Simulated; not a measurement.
**CH₇AlSSi: a spread of methods and bases**

Aim: run CH₇AlSSi under a spread of inputs, and see what each costs and gives.

The runs use an electronic-structure code, Gaussian basis; the settings change from run to run.

### 1 The geometry

The geometry comes from an earlier relaxation with PBE0-D4 in a triple-zeta def2 set; it is a stationary point, not always the lowest conformer.

11 atoms, charge 0, spin multiplicity 1.

Atoms are counted from 1 here; the program's logs count them from 0.

Bond lengths: C1–Al2 1.950 Å, C1–H5 1.095 Å, C1–H6 1.095 Å, C1–H7 1.092 Å, Al2–Si3 2.451 Å, Al2–S4 2.191 Å, Si3–H8 1.490 Å, Si3–H9 1.492 Å, Si3–H10 1.492 Å, S4–H11 1.344 Å. Angles: Al2–C1–H5 110.6°, Al2–C1–H6 110.4°, Al2–C1–H7 113.0°, H5–C1–H6 106.6°, H5–C1–H7 108.1°, H6–C1–H7 108.0°, C1–Al2–Si3 124.5°, C1–Al2–S4 120.6°, Si3–Al2–S4 114.9°, Al2–Si3–H8 112.5°, Al2–Si3–H9 111.0°, Al2–Si3–H10 111.0°, H8–Si3–H9 107.6°, H8–Si3–H10 107.6°, H9–Si3–H10 106.7°, Al2–S4–H11 94.7°.

### 2 r2SCAN50/cc-pVTZ-DK

Options: density fitting with def2-universal-jkfit, D3(BJ) with three-body dispersion.

in.yaml reads:

```yaml
crystal:
  periodic: [false, false, false]
  atoms:
    - {symbol: C, position_ang: [-0.415951, 1.486999, -1.055222]}
    - {symbol: Al, position_ang: [-0.302271, -0.274400, -0.226905]}
    - {symbol: Si, position_ang: [1.195813, -0.844063, 1.627738]}
    - {symbol: S, position_ang: [-1.564440, -1.921222, -0.931029]}
    - {symbol: H, position_ang: [0.564535, 1.801659, -1.426790]}
    - {symbol: H, position_ang: [-0.726959, 2.235442, -0.318997]}
    - {symbol: H, position_ang: [-1.120864, 1.521301, -1.888961]}
    - {symbol: H, position_ang: [1.057857, -2.263690, 2.057263]}
    - {symbol: H, position_ang: [0.927241, 0.016509, 2.817130]}
    - {symbol: H, position_ang: [2.622598, -0.622278, 1.250400]}
    - {symbol: H, position_ang: [-2.172059, -1.193157, -1.884026]}
basis:
  gaussian: {orbitals: cc-pVTZ-DK, fitting: {mean_field: def2-universal-jkfit}}
hamiltonian: {xc: {name: r2SCAN50}, dispersion: d3bjatm}
output: {forces: true}
```

Launch:

```bash
dft run in.yaml --threads 4 --pin off --events-out ev --progress --plain --max-ram 10444MiB
```

Log (excerpt; [...] marks lines left out):

```text
Functional definition: r2SCAN50
  name "r2SCAN50"
  cite "Bursch, Neugebauer, Ehlert & Grimme, J. Chem. Phys. 156, 134105 (2022) doi:10.1063/5.0086040"
  cite "Furness, Kaplan, Ning, Perdew & Sun, J. Phys. Chem. Lett. 11, 8208 (2020) doi:10.1021/acs.jpclett.0c02405"
  cite "Furness, Kaplan, Ning, Perdew & Sun, J. Phys. Chem. Lett. 11, 9248 (2020) doi:10.1021/acs.jpclett.0c03077"
  parent r2scan
[...]
585 factors; integrals over basis functions are off by at most 1.1e0 eV
[...]
mean field -26518.52305800 eV, -974.5377474809 hartree, gradient 1.4e-5 eV, S^2 0.000000; 0 other end points of the search recorded, 0 dependent functions left out
[...]
reference -26518.52306638 eV, -974.5377477890 hartree; 28, 28 occupied and 202, 202 virtual orbitals, 585 factors
Total energy: -26518.62060597 eV, -974.5413323029 hartree
Relativity: scalar
Atom 0 at    -0.415951     1.486999    -1.055222 Å, force    -0.006076     0.164539    -0.071624 eV/Å
Atom 1 at    -0.302271    -0.274400    -0.226905 Å, force    -0.025665     0.023735    -0.035787 eV/Å
Atom 2 at     1.195813    -0.844063     1.627738 Å, force     0.093338    -0.018274     0.108886 eV/Å
Atom 3 at    -1.564440    -1.921222    -0.931029 Å, force    -0.059386     0.241047    -0.161963 eV/Å
Atom 4 at     0.564535     1.801659    -1.426790 Å, force    -0.292307    -0.085659     0.106199 eV/Å
Atom 5 at    -0.726959     2.235442    -0.318997 Å, force     0.091221    -0.213908    -0.222454 eV/Å
Atom 6 at    -1.120864     1.521301    -1.888961 Å, force     0.212141    -0.001435     0.247628 eV/Å
Atom 7 at     1.057857    -2.263690     2.057263 Å, force     0.013495     0.174725    -0.056800 eV/Å
Atom 8 at     0.927241     0.016509     2.817130 Å, force     0.031214    -0.105522    -0.144304 eV/Å
Atom 9 at     2.622598    -0.622278     1.250400 Å, force    -0.172587    -0.028484     0.045110 eV/Å
Atom 10 at    -2.172059    -1.193157    -1.884026 Å, force     0.114612    -0.150766     0.185109 eV/Å
Dipole moment:    -0.025362     0.371727    -0.177427 e Å
```

Run time: 5.5 s. Hardware: 4 threads of Arm Neoverse V1, shared host; peak memory 0.38 GiB.

Largest force 0.326 eV/Å, dipole 1.98 D.

### 3 wB97X-V/cc-pVDZ

Set apart from the defaults: coordinates scaled by 1.25.

in.yaml reads:

```yaml
crystal:
  periodic: [false, false, false]
  atoms:
    - {symbol: C, position_ang: [-0.519938, 1.858748, -1.319028]}
    - {symbol: Al, position_ang: [-0.377839, -0.343000, -0.283631]}
    - {symbol: Si, position_ang: [1.494767, -1.055079, 2.034673]}
    - {symbol: S, position_ang: [-1.955549, -2.401527, -1.163786]}
    - {symbol: H, position_ang: [0.705669, 2.252074, -1.783487]}
    - {symbol: H, position_ang: [-0.908699, 2.794303, -0.398746]}
    - {symbol: H, position_ang: [-1.401080, 1.901626, -2.361201]}
    - {symbol: H, position_ang: [1.322321, -2.829612, 2.571579]}
    - {symbol: H, position_ang: [1.159051, 0.020636, 3.521413]}
    - {symbol: H, position_ang: [3.278247, -0.777847, 1.563000]}
    - {symbol: H, position_ang: [-2.715074, -1.491447, -2.355033]}
basis:
  gaussian: {orbitals: cc-pVDZ}
hamiltonian: {xc: {name: wB97X-V}}
```

Launched as before.

Log (excerpt; [...] marks lines left out):

```text
Functional definition: wB97X-V
  name "wB97X-V"
  cite "Mardirossian & Head-Gordon, Phys. Chem. Chem. Phys. 16, 9904 (2014) doi:10.1039/C3CP54374A"
  cite "Becke, J. Chem. Phys. 107, 8554 (1997) doi:10.1063/1.475007"
  cite "Vydrov & Van Voorhis, J. Chem. Phys. 133, 244103 (2010) doi:10.1063/1.3521275"
[...]
      + integral(e_c_pw_opposite_spin*poly(b97_u_opposite, cos0, cos1)) + vv10(b, c)
1003 factors; integrals over basis functions are off by at most 1.3e-3 eV
360 factors; integrals over basis functions are off by at most 1.5e-5 eV
[...]
mean field -26449.68442699 eV, -972.0079744520 hartree, gradient 5.7e-5 eV, S^2 0.000000; 0 other end points of the search recorded, 0 dependent functions left out
reference -26449.68442453 eV, -972.0079743615 hartree; 28, 28 occupied and 75, 75 virtual orbitals, 1003 factors
Total energy: -26449.68442453 eV, -972.0079743615 hartree
```

Wall time 6 s (4 threads of Arm Neoverse V1, shared host); peak memory 0.31 GiB.

### 4 PBE/pcseg-2

in.yaml reads:

```yaml
crystal:
  periodic: [false, false, false]
  atoms:
    - {symbol: C, position_ang: [-0.415951, 1.486999, -1.055222]}
    - {symbol: Al, position_ang: [-0.302271, -0.274400, -0.226905]}
    - {symbol: Si, position_ang: [1.195813, -0.844063, 1.627738]}
    - {symbol: S, position_ang: [-1.564440, -1.921222, -0.931029]}
    - {symbol: H, position_ang: [0.564535, 1.801659, -1.426790]}
    - {symbol: H, position_ang: [-0.726959, 2.235442, -0.318997]}
    - {symbol: H, position_ang: [-1.120864, 1.521301, -1.888961]}
    - {symbol: H, position_ang: [1.057857, -2.263690, 2.057263]}
    - {symbol: H, position_ang: [0.927241, 0.016509, 2.817130]}
    - {symbol: H, position_ang: [2.622598, -0.622278, 1.250400]}
    - {symbol: H, position_ang: [-2.172059, -1.193157, -1.884026]}
basis:
  gaussian: {orbitals: pcseg-2}
hamiltonian: {xc: {name: PBE}}
```

The command is unchanged.

Log:

```text
Functional definition: PBE
  name "PBE"
  cite "Perdew, Burke & Ernzerhof, Phys. Rev. Lett. 77, 3865 (1996) doi:10.1103/PhysRevLett.77.3865"
  parent pbe
  parameter kappa = 0.804
  parameter beta = 0.06672455060314922
  exchange = pbe_x(kappa = kappa, mu = beta*pi^2/3)
  correlation = pbe_c(beta = beta)
1292 factors; their error is unknown
mean field evaluation 1: about -26438.0517 eV, gradient 7.0e1 eV
mean field evaluation 2: about -26419.5336 eV, gradient 9.4e1 eV
mean field evaluation 4: about -26449.7046 eV, gradient 9.8e0 eV
mean field evaluation 8: about -26449.9881 eV, gradient 1.7e-1 eV
mean field evaluation 16: about -26449.9358 eV, gradient 2.9e-4 eV
mean field -26449.93584258 eV, -972.0172138044 hartree, gradient 1.7e-5 eV, S^2 0.000000; 0 other end points of the search recorded, 0 dependent functions left out
reference -26449.93590546 eV, -972.0172161152 hartree; 28, 28 occupied and 202, 202 virtual orbitals, 1292 factors
Total energy: -26449.93590546 eV, -972.0172161152 hartree
```

Wall time 2 s (4 threads of Arm Neoverse V1, shared host); peak memory 0.27 GiB.

### 5 PBE0/x2c-TZVPPall

in.yaml, as its differences from that of step 4:

```diff
@@ -15,3 +15,3 @@
 basis:
-  gaussian: {orbitals: pcseg-2}
-hamiltonian: {xc: {name: PBE}}
+  gaussian: {orbitals: x2c-TZVPPall}
+hamiltonian: {xc: {name: PBE0}}
```

Launched as before.

Log:

```text
Functional definition: PBE0
  name "PBE0"
  cite "Adamo & Barone, J. Chem. Phys. 110, 6158 (1999) doi:10.1063/1.478522"
  cite "Perdew, Burke & Ernzerhof, Phys. Rev. Lett. 77, 3865 (1996) doi:10.1103/PhysRevLett.77.3865"
  parent pbe
  parameter a = 0.25
  parameter kappa = 0.804
  parameter beta = 0.06672455060314922
  exchange = (1 - a)*pbe_x(kappa = kappa, mu = beta*pi^2/3) + a*exact_x
  correlation = pbe_c(beta = beta)
1488 factors; their error is unknown
mean field evaluation 1: about -26503.9763 eV, gradient 5.3e1 eV
mean field evaluation 2: about -26501.1499 eV, gradient 5.8e1 eV
mean field evaluation 4: about -26510.5271 eV, gradient 2.9e0 eV
mean field evaluation 8: about -26510.5461 eV, gradient 3.1e-2 eV
mean field -26510.59847137 eV, -974.2465242937 hartree, gradient 8.6e-5 eV, S^2 0.000000; 0 other end points of the search recorded, 0 dependent functions left out
reference -26510.59850849 eV, -974.2465256581 hartree; 28, 28 occupied and 227, 227 virtual orbitals, 1488 factors
Total energy: -26510.59850849 eV, -974.2465256581 hartree
Relativity: scalar
```

It took 3.1 s on 4 threads of Arm Neoverse V1, shared host; peak memory 0.52 GiB.

### 6 MP2/6-31G

Options: atoms shaken by 0.15 Å, a point charge of 2.00 e beside it, correlated electrons set to outside_noble_gas.

in.yaml reads:

```yaml
crystal:
  periodic: [false, false, false]
  atoms:
    - {symbol: C, position_ang: [-0.460451, 1.513357, -0.858252]}
    - {symbol: Al, position_ang: [-0.144373, -0.471042, -0.132974]}
    - {symbol: Si, position_ang: [1.339834, -0.578578, 1.654480]}
    - {symbol: S, position_ang: [-1.571257, -1.800513, -1.198069]}
    - {symbol: H, position_ang: [0.665927, 1.872091, -1.539895]}
    - {symbol: H, position_ang: [-0.704668, 2.484856, -0.251990]}
    - {symbol: H, position_ang: [-1.251569, 1.663763, -1.979896]}
    - {symbol: H, position_ang: [1.197873, -2.118260, 2.126076]}
    - {symbol: H, position_ang: [1.003959, 0.101574, 3.000034]}
    - {symbol: H, position_ang: [2.553988, -0.916149, 1.139828]}
    - {symbol: H, position_ang: [-2.265460, -1.199042, -1.698886]}
basis:
  gaussian: {orbitals: 6-31G, point_charges: [{charge: 2.00, position_ang: [6.155, -0.541, -0.984]}]}
hamiltonian: {xc: {name: HF}}
correlation: {method: mp2, electrons: outside_noble_gas}
```

The command is unchanged.

Log:

```text
Functional definition: HF
  name "HF"
  cite "Fock, Z. Phys. 61, 126 (1930) doi:10.1007/BF01340294"
  parent pbe
  exchange = exact_x
  correlation = 0
769 factors; integrals over basis functions are off by at most 2.5e-4 eV
mean field evaluation 1: about -26393.2927 eV, gradient 2.1e1 eV
mean field evaluation 2: about -26393.2974 eV, gradient 2.1e1 eV
mean field evaluation 4: about -26395.0521 eV, gradient 2.4e0 eV
mean field evaluation 8: about -26395.0802 eV, gradient 1.4e-4 eV
mean field -26395.08021130 eV, -970.0013065374 hartree, gradient 2.5e-6 eV, S^2 0.000000; 0 other end points of the search recorded, 0 dependent functions left out
16 core orbitals not correlated: weight in the atoms' cores, before any rotation towards them, 1.000 or more for the frozen orbitals, at most 0.000 for the correlated occupied ones
reference -26395.08021130 eV, -970.0013065374 hartree; 12, 12 occupied and 34, 34 virtual orbitals, 769 factors
second order -6.60104472 eV of doubles, -0.00000000 eV of singles
Total energy: -26401.68125602 eV, -970.2438904565 hartree
```

Wall time 0.35 s (4 threads of Arm Neoverse V1, shared host).

(Part 1 of 2 ends here.)
